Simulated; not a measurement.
# YTl: a two-dimensional strain map, part 2 of 3

This session takes YTl and sets out to strain the cell in the xy plane and along z independently.

DFT r2SCAN, scalar-relativistic, plane waves, PAW. Earlier steps stand in the parts before.

**14. Point p = -0.040, q = -0.080**

Contents of input.yaml:

```yaml
crystal:
  lattice:
    - [3.60096, 0.0, 0.0]
    - [0.0, 3.60096, 0.0]
    - [0.0, 0.0, 3.45092]
  atoms:
    - { symbol: "Y", position: [0.5, 0.5, 0.5] }
    - { symbol: Tl, position: [0.0, 0.0, 0.0] }
basis:
  ecutwfc: 500
kpoints:
  mp_grid: { grid: [12, 12, 12] }
hamiltonian:
  xc: r2scan
scf:
  occupations: { method: gaussian, width: 0.15 }
output:
  forces: true
  stress: true
  eigenvalues: true
```

Launch:

```console
dft run input.yaml --threads 1 --pin off --max-ram 2560MiB --backend cpu --events-out ev --progress --plain --runs-dir out
```

The program printed, shortened:

```text
[...]
SCF converged after 7 iterations
Free energy (F): -15318.828799 eV
[...]
E sigma→0 (E₀):  -15318.823775 eV
Entropy (-TS):   -0.010048 eV (-5.024 meV/atom)
Fermi energy:    14.715305 eV
[...]
--- Forces (eV/Å), atoms counted from 1 ---
  atom   1  Y      0.00000000    -0.00000000     0.00000000
  atom   2  Tl    -0.00000000     0.00000000     0.00000000
[...]
--- Stress (GPa, compression-positive) ---
       17.199312       0.000000       0.000000
        0.000000      17.199312       0.000000
        0.000000       0.000000      18.395916
  P = ⅓ Tr σ = 17.5982 GPa (175.982 kbar)
--- Band table (eV; the first three rows and the last of 196) ---
  k-point 0: bands = ["-29.4539", "-8.7531", "-8.7531", "-8.6650", "1.9027", "1.9594", "2.3571", "2.4083", "2.4083", "4.3159", "14.5492", "14.5835", "18.1780", "18.1780", "19.0526", "19.1613"]
[...]
```

Run time: 19 s. Hardware: 1 thread of Arm Neoverse V2, shared host; peak memory 0.48 GiB.

**15. Point p = -0.040, q = 0.000**

Changes to input.yaml since step 14:

```diff
@@ -4,3 +4,3 @@
     - [0.0, 3.60096, 0.0]
-    - [0.0, 0.0, 3.45092]
+    - [0.0, 0.0, 3.751]
   atoms:
```

Launch:

```console
dft run input.yaml --threads 1 --pin off --max-ram 2560MiB --backend cpu --events-out ev --progress --plain --runs-dir out
```

The program printed, shortened:

```text
[...]
SCF converged after 7 iterations
Free energy (F): -15319.133864 eV
[...]
E sigma→0 (E₀):  -15319.127435 eV
Entropy (-TS):   -0.012859 eV (-6.430 meV/atom)
Fermi energy:    13.406322 eV
[...]
--- Forces (eV/Å), atoms counted from 1 ---
  atom   1  Y      0.00000000     0.00000000     0.00000000
  atom   2  Tl    -0.00000000     0.00000000     0.00000000
[...]
--- Stress (GPa, compression-positive) ---
        8.294751       0.000000       0.000000
        0.000000       8.294751       0.000000
        0.000000       0.000000       7.706453
  P = ⅓ Tr σ = 8.0987 GPa (80.987 kbar)
--- Band table (eV; the first three rows and the last of 196) ---
  k-point 0: bands = ["-31.0662", "-10.3741", "-10.3075", "-10.3075", "0.8269", "0.8670", "1.1916", "1.1916", "1.2261", "3.3939", "13.2535", "13.2597", "16.2540", "17.1233", "17.1233", "17.4412"]
[...]
```

Run time: 19 s. Hardware: 1 thread of Arm Neoverse V2, shared host; peak memory 0.5 GiB.

**16. p = -0.040, q = 0.080**

Changes to input.yaml since step 15:

```diff
@@ -4,3 +4,3 @@
     - [0.0, 3.60096, 0.0]
-    - [0.0, 0.0, 3.751]
+    - [0.0, 0.0, 4.05108]
   atoms:
```

Launch:

```console
dft run input.yaml --threads 1 --pin off --max-ram 2560MiB --backend cpu --events-out ev --progress --plain --runs-dir out
```

The program printed, shortened:

```text
[...]
SCF converged after 8 iterations
Free energy (F): -15319.247187 eV
[...]
E sigma→0 (E₀):  -15319.240113 eV
Entropy (-TS):   -0.014148 eV (-7.074 meV/atom)
Fermi energy:    12.194597 eV
[...]
--- Forces (eV/Å), atoms counted from 1 ---
  atom   1  Y      0.00000000     0.00000000     0.00000000
  atom   2  Tl    -0.00000000    -0.00000000     0.00000000
[...]
--- Stress (GPa, compression-positive) ---
        1.590769       0.000000       0.000000
        0.000000       1.590769       0.000000
        0.000000       0.000000       1.957402
  P = ⅓ Tr σ = 1.7130 GPa (17.130 kbar)
--- Band table (eV; the first three rows and the last of 196) ---
  k-point 0: bands = ["-32.5002", "-11.8361", "-11.6989", "-11.6989", "-0.1398", "-0.0414", "0.1947", "0.1947", "0.2597", "2.6217", "12.0413", "12.0953", "13.9106", "15.8670", "15.8670", "16.2454"]
[...]
```

Run time: 22 s. Hardware: 1 thread of Arm Neoverse V2, shared host; peak memory 0.51 GiB.

**17. p = 0.000, q = -0.040**

Changes to input.yaml since step 16:

```diff
@@ -2,5 +2,5 @@
   lattice:
-    - [3.60096, 0.0, 0.0]
-    - [0.0, 3.60096, 0.0]
-    - [0.0, 0.0, 4.05108]
+    - [3.751, 0.0, 0.0]
+    - [0.0, 3.751, 0.0]
+    - [0.0, 0.0, 3.60096]
   atoms:
@@ -20 +20,5 @@
   eigenvalues: true
+  write_density: true
+  write_potential: true
+  elf: true
+  volumetric_format: npy
```

Launch:

```console
dft run input.yaml --threads 1 --pin off --max-ram 2560MiB --backend cpu --events-out ev --progress --plain --runs-dir out
```

The program printed, shortened:

```text
[...]
SCF converged after 7 iterations
Free energy (F): -15319.212290 eV
[...]
E sigma→0 (E₀):  -15319.205446 eV
Entropy (-TS):   -0.013689 eV (-6.844 meV/atom)
Fermi energy:    12.784995 eV
[...]
--- Forces (eV/Å), atoms counted from 1 ---
  atom   1  Y      0.00000000    -0.00000000     0.00000000
  atom   2  Tl    -0.00000000     0.00000000     0.00000000
[...]
--- Stress (GPa, compression-positive) ---
        4.247032       0.000000       0.000000
        0.000000       4.247032       0.000000
        0.000000       0.000000       5.207701
  P = ⅓ Tr σ = 4.5673 GPa (45.673 kbar)
--- Band table (eV; the first three rows and the last of 196) ---
  k-point 0: bands = ["-31.8339", "-11.1124", "-11.1124", "-11.0507", "0.3221", "0.3655", "0.6344", "0.6691", "0.6691", "2.9782", "12.6297", "12.6639", "15.7757", "15.7757", "16.5567", "16.6561"]
[...]
```

It took 29 s on 1 thread of Arm Neoverse V2, shared host; peak memory 0.51 GiB.

Density in a lattice plane of the grid's cell (edges 3.75 and 3.60 Å, at 0.000 of the third edge), which holds Tl.

Values in e/Å³, 12 rows by 12 columns:
```
6.57 4.76 2.20 0.76 0.28 0.15 0.13 0.15 0.28 0.76 2.20 4.76
3.07 2.32 1.16 0.48 0.22 0.14 0.12 0.14 0.22 0.48 1.16 2.32
1.06 0.85 0.51 0.28 0.16 0.12 0.11 0.12 0.16 0.28 0.51 0.85
0.36 0.32 0.24 0.17 0.12 0.10 0.09 0.10 0.12 0.17 0.24 0.32
0.18 0.17 0.15 0.12 0.10 0.09 0.09 0.09 0.10 0.12 0.15 0.17
0.14 0.14 0.12 0.11 0.10 0.09 0.08 0.09 0.10 0.11 0.12 0.14
0.18 0.17 0.15 0.12 0.10 0.09 0.09 0.09 0.10 0.12 0.15 0.17
0.36 0.32 0.24 0.17 0.12 0.10 0.09 0.10 0.12 0.17 0.24 0.32
1.06 0.85 0.51 0.28 0.16 0.12 0.11 0.12 0.16 0.28 0.51 0.85
3.07 2.32 1.16 0.48 0.22 0.14 0.12 0.14 0.22 0.48 1.16 2.32
6.57 4.76 2.20 0.76 0.28 0.15 0.13 0.15 0.28 0.76 2.20 4.76
9.20 6.41 2.84 0.92 0.31 0.16 0.13 0.16 0.31 0.92 2.84 6.41
```
Columns run along the first of these edges and rows up along the second, over one cell in 12 and 12 even steps from the bottom left corner. Atoms in the plane (fractional): Tl at (0.00, 0.00).

ELF in the same plane.

Values, 12 rows by 12 columns:
```
0.02 0.08 0.29 0.35 0.33 0.36 0.37 0.36 0.33 0.35 0.29 0.08
0.21 0.28 0.37 0.34 0.36 0.37 0.37 0.37 0.36 0.34 0.37 0.28
0.36 0.36 0.35 0.36 0.39 0.36 0.34 0.36 0.39 0.36 0.35 0.36
0.31 0.32 0.35 0.38 0.36 0.31 0.28 0.31 0.36 0.38 0.35 0.32
0.32 0.34 0.36 0.36 0.31 0.25 0.22 0.25 0.31 0.36 0.36 0.34
0.33 0.34 0.36 0.35 0.29 0.22 0.20 0.22 0.29 0.35 0.36 0.34
0.32 0.34 0.36 0.36 0.31 0.25 0.22 0.25 0.31 0.36 0.36 0.34
0.31 0.32 0.35 0.38 0.36 0.31 0.28 0.31 0.36 0.38 0.35 0.32
0.36 0.36 0.35 0.36 0.39 0.36 0.34 0.36 0.39 0.36 0.35 0.36
0.21 0.28 0.37 0.34 0.36 0.37 0.37 0.37 0.36 0.34 0.37 0.28
0.02 0.08 0.29 0.35 0.33 0.36 0.37 0.36 0.33 0.35 0.29 0.08
0.01 0.02 0.23 0.36 0.32 0.35 0.37 0.35 0.32 0.36 0.23 0.02
```
Columns run along the first of these edges and rows up along the second, over one cell in 12 and 12 even steps from the bottom left corner. Atoms in the plane (fractional): Tl at (0.00, 0.00).

Both are smooth fields of the valence electrons: close to the nuclei they are not physical.

**18. p = 0.000, q = 0.040**

Changes to input.yaml since step 17:

```diff
@@ -4,3 +4,3 @@
     - [0.0, 3.751, 0.0]
-    - [0.0, 0.0, 3.60096]
+    - [0.0, 0.0, 3.90104]
   atoms:
@@ -20,5 +20 @@
   eigenvalues: true
-  write_density: true
-  write_potential: true
-  elf: true
-  volumetric_format: npy
```

Launch:

```console
dft run input.yaml --threads 1 --pin off --max-ram 2560MiB --backend cpu --events-out ev --progress --plain --runs-dir out
```

The program printed, shortened:

```text
[...]
SCF converged after 7 iterations
Free energy (F): -15319.257263 eV
[...]
E sigma→0 (E₀):  -15319.249475 eV
Entropy (-TS):   -0.015577 eV (-7.788 meV/atom)
Fermi energy:    11.626587 eV
[...]
--- Forces (eV/Å), atoms counted from 1 ---
  atom   1  Y      0.00000000     0.00000000     0.00000000
  atom   2  Tl    -0.00000000    -0.00000000     0.00000000
[...]
--- Stress (GPa, compression-positive) ---
       -0.681082       0.000000       0.000000
        0.000000      -0.681082       0.000000
        0.000000       0.000000      -1.214206
  P = ⅓ Tr σ = -0.8588 GPa (-8.588 kbar)
--- Band table (eV; the first three rows and the last of 196) ---
  k-point 0: bands = ["-33.2701", "-12.5476", "-12.5010", "-12.5010", "-0.6249", "-0.5933", "-0.3747", "-0.3747", "-0.3516", "2.2183", "11.5106", "11.5178", "14.1411", "14.9209", "14.9209", "15.1514"]
[...]
```

It took 21 s on 1 thread of Arm Neoverse V2, shared host; peak memory 0.55 GiB.

**19. At p = 0.040, q = -0.080**

Changes to input.yaml since step 18:

```diff
@@ -2,5 +2,5 @@
   lattice:
-    - [3.751, 0.0, 0.0]
-    - [0.0, 3.751, 0.0]
-    - [0.0, 0.0, 3.90104]
+    - [3.90104, 0.0, 0.0]
+    - [0.0, 3.90104, 0.0]
+    - [0.0, 0.0, 3.45092]
   atoms:
@@ -20 +20,5 @@
   eigenvalues: true
+  write_density: true
+  write_potential: true
+  elf: true
+  volumetric_format: npy
```

Launch:

```console
dft run input.yaml --threads 1 --pin off --max-ram 2560MiB --backend cpu --events-out ev --progress --plain --runs-dir out
```

The program printed, shortened:

```text
[...]
SCF converged after 7 iterations
Free energy (F): -15319.204528 eV
[...]
E sigma→0 (E₀):  -15319.195542 eV
Entropy (-TS):   -0.017974 eV (-8.987 meV/atom)
Fermi energy:    12.208042 eV
[...]
--- Forces (eV/Å), atoms counted from 1 ---
  atom   1  Y      0.00000000     0.00000000     0.00000000
  atom   2  Tl     0.00000000     0.00000000     0.00000000
[...]
--- Stress (GPa, compression-positive) ---
        0.579123       0.000000       0.000000
        0.000000       0.579123       0.000000
        0.000000       0.000000       4.645194
  P = ⅓ Tr σ = 1.9345 GPa (19.345 kbar)
--- Band table (eV; the first three rows and the last of 196) ---
  k-point 0: bands = ["-32.4823", "-11.7817", "-11.7817", "-11.6055", "-0.1915", "-0.0445", "0.1284", "0.2333", "0.2333", "2.6120", "11.9658", "12.1505", "14.5844", "14.5844", "15.6033", "16.3286"]
[...]
```

Run time: 25 s. Hardware: 1 thread of Arm Neoverse V2, shared host; peak memory 0.52 GiB.

Density in a lattice plane of the grid's cell (edges 3.90 and 3.45 Å, at 0.000 of the third edge), which holds Tl.

Values in e/Å³, 10 rows by 12 columns:
```
5.99 4.29 1.91 0.60 0.24 0.13 0.11 0.13 0.24 0.60 1.91 4.29
2.31 1.74 0.87 0.36 0.18 0.12 0.10 0.12 0.18 0.36 0.87 1.74
0.64 0.53 0.34 0.20 0.13 0.10 0.09 0.10 0.13 0.20 0.34 0.53
0.22 0.20 0.16 0.13 0.10 0.08 0.08 0.08 0.10 0.13 0.16 0.20
0.15 0.14 0.13 0.11 0.09 0.08 0.07 0.08 0.09 0.11 0.13 0.14
0.22 0.20 0.16 0.13 0.10 0.08 0.08 0.08 0.10 0.13 0.16 0.20
0.64 0.53 0.34 0.20 0.13 0.10 0.09 0.10 0.13 0.20 0.34 0.53
2.31 1.74 0.87 0.36 0.18 0.12 0.10 0.12 0.18 0.36 0.87 1.74
5.99 4.29 1.91 0.60 0.24 0.13 0.11 0.13 0.24 0.60 1.91 4.29
9.20 6.25 2.64 0.75 0.27 0.14 0.11 0.14 0.27 0.75 2.64 6.25
```
Columns run along the first of these edges and rows up along the second, over one cell in 12 and 10 even steps from the bottom left corner. Atoms in the plane (fractional): Tl at (0.00, 0.00).

ELF in the same plane.

Ten even steps from '0' (0.01) to '9' (0.39):
```
000379988999999988997300
012589888999999988898521
457899889999999998899875
999998899999999999889999
999888999988888999988899
777889999877677899998877
777889998765556789998877
777888887655455678888877
777788887654445678888777
777888887655455678888877
777889998765556789998877
777889999877677899998877
999888999988888999988899
999998899999999999889999
457899889999999998899875
012589888999999988898521
000379988999999988997300
000269988899999888996200
```
Columns run along the first of these edges and rows up along the second, over one cell in 24 and 18 even steps from the bottom left corner. Atoms in the plane (fractional): Tl at (0.00, 0.00).

Both are smooth fields of the valence electrons: close to the nuclei they are not physical.

**20. Point p = 0.040, q = 0.000**

Changes to input.yaml since step 19:

```diff
@@ -4,3 +4,3 @@
     - [0.0, 3.90104, 0.0]
-    - [0.0, 0.0, 3.45092]
+    - [0.0, 0.0, 3.751]
   atoms:
@@ -20,5 +20 @@
   eigenvalues: true
-  write_density: true
-  write_potential: true
-  elf: true
-  volumetric_format: npy
```

Launch:

```console
dft run input.yaml --threads 1 --pin off --max-ram 2560MiB --backend cpu --events-out ev --progress --plain --runs-dir out
```

The program printed, shortened:

```text
[...]
SCF converged after 7 iterations
Free energy (F): -15319.230421 eV
[...]
E sigma→0 (E₀):  -15319.222391 eV
Entropy (-TS):   -0.016060 eV (-8.030 meV/atom)
Fermi energy:    11.083320 eV
[...]
--- Forces (eV/Å), atoms counted from 1 ---
  atom   1  Y      0.00000000     0.00000000     0.00000000
  atom   2  Tl    -0.00000000    -0.00000000     0.00000000
[...]
--- Stress (GPa, compression-positive) ---
       -3.126328       0.000000       0.000000
        0.000000      -3.126328       0.000000
        0.000000       0.000000      -2.412634
  P = ⅓ Tr σ = -2.8884 GPa (-28.884 kbar)
--- Band table (eV; the first three rows and the last of 196) ---
  k-point 0: bands = ["-33.9441", "-13.1990", "-13.1990", "-13.1546", "-1.0773", "-1.0436", "-0.8629", "-0.8400", "-0.8400", "1.8703", "10.9690", "11.0067", "13.7508", "13.7508", "14.3868", "14.5369"]
[...]
```

Wall time 22 s (1 thread of Arm Neoverse V2, shared host); peak memory 0.55 GiB.

(Continued in part 3 of 3.)
